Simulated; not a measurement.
# FH7N2SSi2: one molecule under many settings, part 2 of 2

Gaussian basis; the settings change from run to run.

### Step 7. LC-wPBE/cc-pVDZ

This run has atoms shaken by 0.08 Å, finite nuclei, a point charge of -1.00 e beside it.

File in.yaml:

```yaml
crystal:
  periodic: [false, false, false]
  atoms:
    - {symbol: N, position_ang: [-2.629835, -1.725263, 0.633142]}
    - {symbol: Si, position_ang: [-1.630448, -0.547935, -0.076977]}
    - {symbol: S, position_ang: [0.159369, -0.248789, 1.123573]}
    - {symbol: Si, position_ang: [1.395512, 0.535460, -0.372298]}
    - {symbol: N, position_ang: [2.720954, 1.432894, 0.419849]}
    - {symbol: F, position_ang: [0.685265, 1.523634, -1.361337]}
    - {symbol: H, position_ang: [-2.152247, -2.796128, 0.717813]}
    - {symbol: H, position_ang: [-3.397267, -1.433557, 1.268713]}
    - {symbol: H, position_ang: [-2.370439, 0.648367, -0.273356]}
    - {symbol: H, position_ang: [-1.091928, -0.855940, -1.479892]}
    - {symbol: H, position_ang: [2.058877, -0.424861, -1.234130]}
    - {symbol: H, position_ang: [3.550264, 1.529794, 0.050956]}
    - {symbol: H, position_ang: [2.559256, 1.959207, 1.148883]}
basis:
  gaussian: {orbitals: cc-pVDZ, nuclear_model: gaussian, point_charges: [{charge: -1.00, position_ang: [6.950, -0.310, 0.818]}]}
hamiltonian: {xc: {name: LC-wPBE}}
output: {forces: true}
```

Command:

```sh
dft run in.yaml --threads 2 --pin off --events-out ev --progress --plain --max-ram 20480MiB --backend cpu
```

The program printed:

```text
Functional definition: LC-wPBE
  name "LC-wPBE"
  cite "Vydrov & Scuseria, J. Chem. Phys. 125, 234109 (2006) doi:10.1063/1.2409292"
  cite "Heyd & Scuseria, J. Chem. Phys. 120, 7274 (2004) doi:10.1063/1.1668634"
  cite "Ernzerhof & Perdew, J. Chem. Phys. 109, 3313 (1998) doi:10.1063/1.476928"
  cite "Perdew, Burke & Ernzerhof, Phys. Rev. Lett. 77, 3865 (1996) doi:10.1103/PhysRevLett.77.3865"
  parent pbe
  parameter omega = 0.4/bohr
  exchange = pbe_x_sr(omega) + exact_x_lr(omega)
  correlation = pbe_c
1665 factors; their error is unknown
517 factors; integrals over basis functions are off by at most 1.9e-5 eV
mean field evaluation 1: about -32385.8779 eV, gradient 6.2e1 eV
mean field evaluation 2: about -32387.1360 eV, gradient 5.8e1 eV
mean field evaluation 4: about -32393.3055 eV, gradient 1.9e0 eV
mean field evaluation 8: about -32393.3154 eV, gradient 5.5e-2 eV
mean field evaluation 16: about -32393.2642 eV, gradient 3.2e-5 eV
mean field -32393.26422412 eV, -1190.4305032934 hartree, gradient 3.2e-5 eV, S^2 0.000000; 0 other end points of the search recorded, 0 dependent functions left out
the calculation of the forces begins
reference -32393.26422413 eV, -1190.4305032937 hartree; 37, 37 occupied and 94, 94 virtual orbitals, 1665 factors
Total energy: -32393.26422413 eV, -1190.4305032937 hartree
Atom 0 at    -2.629835    -1.725263     0.633142 Å, force     0.874775    -4.020974     0.430584 eV/Å
Atom 1 at    -1.630448    -0.547935    -0.076977 Å, force     1.887384    -0.442689    -0.831815 eV/Å
Atom 2 at     0.159369    -0.248789     1.123573 Å, force    -0.763199     0.004692     0.168542 eV/Å
Atom 3 at     1.395512     0.535460    -0.372298 Å, force     4.613241    -0.003744     2.650223 eV/Å
Atom 4 at     2.720954     1.432894     0.419849 Å, force    -6.612219    -5.129016    -2.922512 eV/Å
Atom 5 at     0.685265     1.523634    -1.361337 Å, force    -2.306907     1.900372    -2.003177 eV/Å
Atom 6 at    -2.152247    -2.796128     0.717813 Å, force    -2.291893     4.234080     0.146820 eV/Å
Atom 7 at    -3.397267    -1.433557     1.268713 Å, force     0.938376    -0.860321    -0.457419 eV/Å
Atom 8 at    -2.370439     0.648367    -0.273356 Å, force    -0.906204     1.310105     0.144425 eV/Å
Atom 9 at    -1.091928    -0.855940    -1.479892 Å, force    -0.328550    -0.282420     0.610345 eV/Å
Atom 10 at     2.058877    -0.424861    -1.234130 Å, force    -0.017081    -0.717847    -0.383954 eV/Å
Atom 11 at     3.550264     1.529794     0.050956 Å, force     5.982920     0.374392    -2.649198 eV/Å
Atom 12 at     2.559256     1.959207     1.148883 Å, force    -1.038825     3.583821     5.124225 eV/Å
Dipole moment:     0.083774    -0.238818     0.255971 e Å
```

It took 3 s on 2 threads of AMD EPYC 7R13, shared host; peak memory 0.31 GiB.

Largest force 8.864 eV/Å, dipole 1.73 D.

### Step 8. B97M-V/pcseg-2

File in.yaml:

```yaml
crystal:
  periodic: [false, false, false]
  atoms:
    - {symbol: N, position_ang: [-2.577516, -1.739418, 0.525756]}
    - {symbol: Si, position_ang: [-1.554701, -0.548891, -0.149047]}
    - {symbol: S, position_ang: [0.205963, -0.216248, 1.065000]}
    - {symbol: Si, position_ang: [1.465033, 0.611960, -0.416546]}
    - {symbol: N, position_ang: [2.680970, 1.472706, 0.380583]}
    - {symbol: F, position_ang: [0.537707, 1.503388, -1.379042]}
    - {symbol: H, position_ang: [-2.263052, -2.692510, 0.613309]}
    - {symbol: H, position_ang: [-3.198943, -1.492465, 1.279028]}
    - {symbol: H, position_ang: [-2.337732, 0.704023, -0.229299]}
    - {symbol: H, position_ang: [-1.089689, -0.998893, -1.482540]}
    - {symbol: H, position_ang: [2.097160, -0.376021, -1.314490]}
    - {symbol: H, position_ang: [3.560298, 1.685258, -0.059371]}
    - {symbol: H, position_ang: [2.494800, 2.052312, 1.181361]}
basis:
  gaussian: {orbitals: pcseg-2}
hamiltonian: {xc: {name: B97M-V}}
output: {forces: true}
```

Command:

```sh
dft run in.yaml --threads 2 --pin off --events-out ev --progress --plain --max-ram 20480MiB --backend cuda --devices 0, --max-vram 18GiB
```

The program printed, cut to the lines that bear on the results:

```text
Functional definition: B97M-V
  name "B97M-V"
  cite "Mardirossian & Head-Gordon, J. Chem. Phys. 142, 074111 (2015) doi:10.1063/1.4907719"
  cite "Becke, J. Chem. Phys. 107, 8554 (1997) doi:10.1063/1.475007"
  cite "Vydrov & Van Voorhis, J. Chem. Phys. 133, 244103 (2010) doi:10.1063/1.3521275"
  # Of w^i u^j: cxij and so on, Table III.
[...]
  gx(w, u) = cx00 + cx01*u + cx02*u^2 + (cx10 + cx11*u)*w
  gss(w, u) = css00 + css02*u^2 + css10*w + (css32*w^3 + css42*w^4)*u^2
  gos(w, u) = cos00 + cos01*u + cos03*u^3 + cos10*w + cos32*w^3*u^2
[...]
      + integral(e_c_pw_mod_opposite_spin*gos(b97_w_opposite, b97_u_opposite)) + vv10(b, c)
1589 factors; their error is unknown
[...]
mean field -32401.98045459 eV, -1190.7508188551 hartree, gradient 2.9e-5 eV, S^2 0.000000; 0 other end points of the search recorded, 0 dependent functions left out
[...]
Atom 3 at     1.465033     0.611960    -0.416546 Å, force    -0.034302     0.130382    -0.087185 eV/Å
Atom 4 at     2.680970     1.472706     0.380583 Å, force     0.005622     0.031672    -0.037832 eV/Å
Atom 5 at     0.537707     1.503388    -1.379042 Å, force     0.167064    -0.196399     0.208521 eV/Å
Atom 6 at    -2.263052    -2.692510     0.613309 Å, force    -0.104359     0.235782     0.024961 eV/Å
Atom 7 at    -3.198943    -1.492465     1.279028 Å, force     0.163045    -0.114611    -0.171262 eV/Å
Atom 8 at    -2.337732     0.704023    -0.229299 Å, force     0.058667    -0.112788    -0.009063 eV/Å
Atom 9 at    -1.089689    -0.998893    -1.482540 Å, force    -0.035460     0.042582     0.102421 eV/Å
Atom 10 at     2.097160    -0.376021    -1.314490 Å, force    -0.057324     0.105268     0.085705 eV/Å
Atom 11 at     3.560298     1.685258    -0.059371 Å, force    -0.220292    -0.006863     0.154297 eV/Å
Atom 12 at     2.494800     2.052312     1.181361 Å, force     0.096284    -0.118515    -0.213595 eV/Å
Dipole moment:     0.132494    -0.069980     0.273504 e Å
```

Wall time 4.2 s (1 × H100 (card shared with other runs) with 2 threads of AMD EPYC 7R13, shared host); peak host memory 0.92 GiB.

Largest force 0.332 eV/Å, dipole 1.50 D.

### Step 9. LC-wPBE/x2c-TZVPPall

in.yaml, as its differences from that of step 8:

```diff
@@ -17,4 +17,4 @@
 basis:
-  gaussian: {orbitals: pcseg-2}
-hamiltonian: {xc: {name: B97M-V}}
+  gaussian: {orbitals: x2c-TZVPPall}
+hamiltonian: {xc: {name: LC-wPBE}}
 output: {forces: true}
```

Same command.

The program printed, cut to the lines that bear on the results:

```text
Functional definition: LC-wPBE
  name "LC-wPBE"
  cite "Vydrov & Scuseria, J. Chem. Phys. 125, 234109 (2006) doi:10.1063/1.2409292"
  cite "Heyd & Scuseria, J. Chem. Phys. 120, 7274 (2004) doi:10.1063/1.1668634"
  cite "Ernzerhof & Perdew, J. Chem. Phys. 109, 3313 (1998) doi:10.1063/1.476928"
  cite "Perdew, Burke & Ernzerhof, Phys. Rev. Lett. 77, 3865 (1996) doi:10.1103/PhysRevLett.77.3865"
  parent pbe
[...]
1775 factors; their error is unknown
545 factors; integrals over basis functions are off by at most 2.4e-5 eV
[...]
mean field -32466.18942205 eV, -1193.1104548867 hartree, gradient 2.6e-5 eV, S^2 0.000000; 0 other end points of the search recorded, 0 dependent functions left out
[...]
reference -32466.18942206 eV, -1193.1104548870 hartree; 37, 37 occupied and 280, 280 virtual orbitals, 1775 factors
Total energy: -32466.18942206 eV, -1193.1104548870 hartree
Relativity: scalar
[...]
Atom 3 at     1.465033     0.611960    -0.416546 Å, force     0.051503    -0.154739     0.167566 eV/Å
Atom 4 at     2.680970     1.472706     0.380583 Å, force    -0.039356     0.031439    -0.047950 eV/Å
Atom 5 at     0.537707     1.503388    -1.379042 Å, force    -0.041098     0.042372    -0.027618 eV/Å
Atom 6 at    -2.263052    -2.692510     0.613309 Å, force    -0.031932     0.050207    -0.022340 eV/Å
Atom 7 at    -3.198943    -1.492465     1.279028 Å, force     0.020047    -0.015083    -0.061230 eV/Å
Atom 8 at    -2.337732     0.704023    -0.229299 Å, force     0.070634    -0.073786     0.004895 eV/Å
Atom 9 at    -1.089689    -0.998893    -1.482540 Å, force    -0.019434     0.037543     0.090162 eV/Å
Atom 10 at     2.097160    -0.376021    -1.314490 Å, force    -0.054375     0.058446     0.058494 eV/Å
Atom 11 at     3.560298     1.685258    -0.059371 Å, force    -0.045083    -0.017913     0.025273 eV/Å
Atom 12 at     2.494800     2.052312     1.181361 Å, force     0.012466    -0.038311    -0.030426 eV/Å
Dipole moment:     0.138058    -0.067555     0.243579 e Å
```

Run time: 2.6 s. Hardware: 1 × H100 (card shared with other runs) with 2 threads of AMD EPYC 7R13, shared host; peak host memory 0.9 GiB.

Largest force 0.268 eV/Å, dipole 1.38 D.

### Step 10. r2SCANh/ANO-RCC-VTZP

Set apart from the defaults: multiplicity 3, restricted open-shell orbitals, D4 dispersion.

in.yaml, as its differences from that of step 9:

```diff
@@ -17,4 +17,4 @@
 basis:
-  gaussian: {orbitals: x2c-TZVPPall}
-hamiltonian: {xc: {name: LC-wPBE}}
-output: {forces: true}
+  gaussian: {orbitals: ANO-RCC-VTZP}
+magnetization: {spin_polarized: false, initial_magnetization: 2}
+hamiltonian: {xc: {name: r2SCANh}, dispersion: d4}
```

Same command.

The program printed, cut to the lines that bear on the results:

```text
Functional definition: r2SCANh
  name "r2SCANh"
  cite "Bursch, Neugebauer, Ehlert & Grimme, J. Chem. Phys. 156, 134105 (2022) doi:10.1063/5.0086040"
  cite "Furness, Kaplan, Ning, Perdew & Sun, J. Phys. Chem. Lett. 11, 8208 (2020) doi:10.1021/acs.jpclett.0c02405"
  cite "Furness, Kaplan, Ning, Perdew & Sun, J. Phys. Chem. Lett. 11, 9248 (2020) doi:10.1021/acs.jpclett.0c03077"
  parent r2scan
[...]
2114 factors; their error is unknown
[...]
mean field -32466.51767729 eV, -1193.1225180443 hartree, gradient 1.4e-5 eV, S^2 2.000000; 12 other end points of the search recorded, 0 dependent functions left out
reference -32466.51771486 eV, -1193.1225194251 hartree; 38, 36 occupied and 252, 254 virtual orbitals, 2114 factors
Total energy: -32466.61213928 eV, -1193.1259894584 hartree
Relativity: scalar
```

Run time: 47 s. Hardware: 1 × H100 (card shared with other runs) with 2 threads of AMD EPYC 7R13, shared host; peak host memory 1.2 GiB.

### Step 11. All runs side by side

| level | charge | multiplicity | geometry | functions | energy (eV) | time |
| --- | --- | --- | --- | --- | --- | --- |
| SPW92/x2c-TZVPPall | 0 | 1 | relaxed | 317 | -32333.319 | 2.9 s |
| B3LYP/aug-cc-pVTZ | 1 | 2 | relaxed | 449 | -32403.420 | 17 s |
| wPBEh/cc-pVTZ | 0 | 3 | relaxed | 290 | -32389.400 | 13 s |
| r2SCAN/def2-mTZVPP | 0 | 1 | relaxed | 188 | -32404.860 | 10 s |
| SVWN5/6-31++G** | 0 | 3 | relaxed | 168 | -32257.849 | 18 s |
| LC-wPBE/cc-pVDZ | 0 | 1 | shaken, point charge | 131 | -32393.264 | 3 s |
| B97M-V/pcseg-2 | 0 | 1 | relaxed | 290 | -32401.981 | 4.2 s |
| LC-wPBE/x2c-TZVPPall | 0 | 1 | relaxed | 317 | -32466.189 | 2.6 s |
| r2SCANh/ANO-RCC-VTZP | 0 | 3 | relaxed | 290 | -32466.612 | 47 s |

### Step 12. Outcome

What follows sums up all 2 parts.

| quantity | value |
| --- | --- |
| runs | 9 |
| quickest | LC-wPBE/x2c-TZVPPall, 2.6 s |
| slowest | r2SCANh/ANO-RCC-VTZP, 47 s |
| spread of total energies, same state and geometry | 132.9 eV |
| dipole, same state and geometry | 1.32 to 1.50 D |

What this shows: r2SCANh/ANO-RCC-VTZP took 18 times as long as LC-wPBE/x2c-TZVPPall. The jobs differ in tasks and options as well as level. Total energies at one charge and spin differ by 133 eV between levels, so only differences within one level mean anything. Some of these runs are scalar-relativistic and others not, which shifts the totals of all-electron atoms past neon by several eV an atom and more; core potentials, where a basis has them, take the core out of the total altogether. At the PBE0-D4/def2-TZVP geometry and in the same state, the sound runs without point charges leave forces up to 0.65 eV/Å (SPW92/x2c-TZVPPall). At that geometry and state the dipole changes by 13 % between the lowest and highest value.
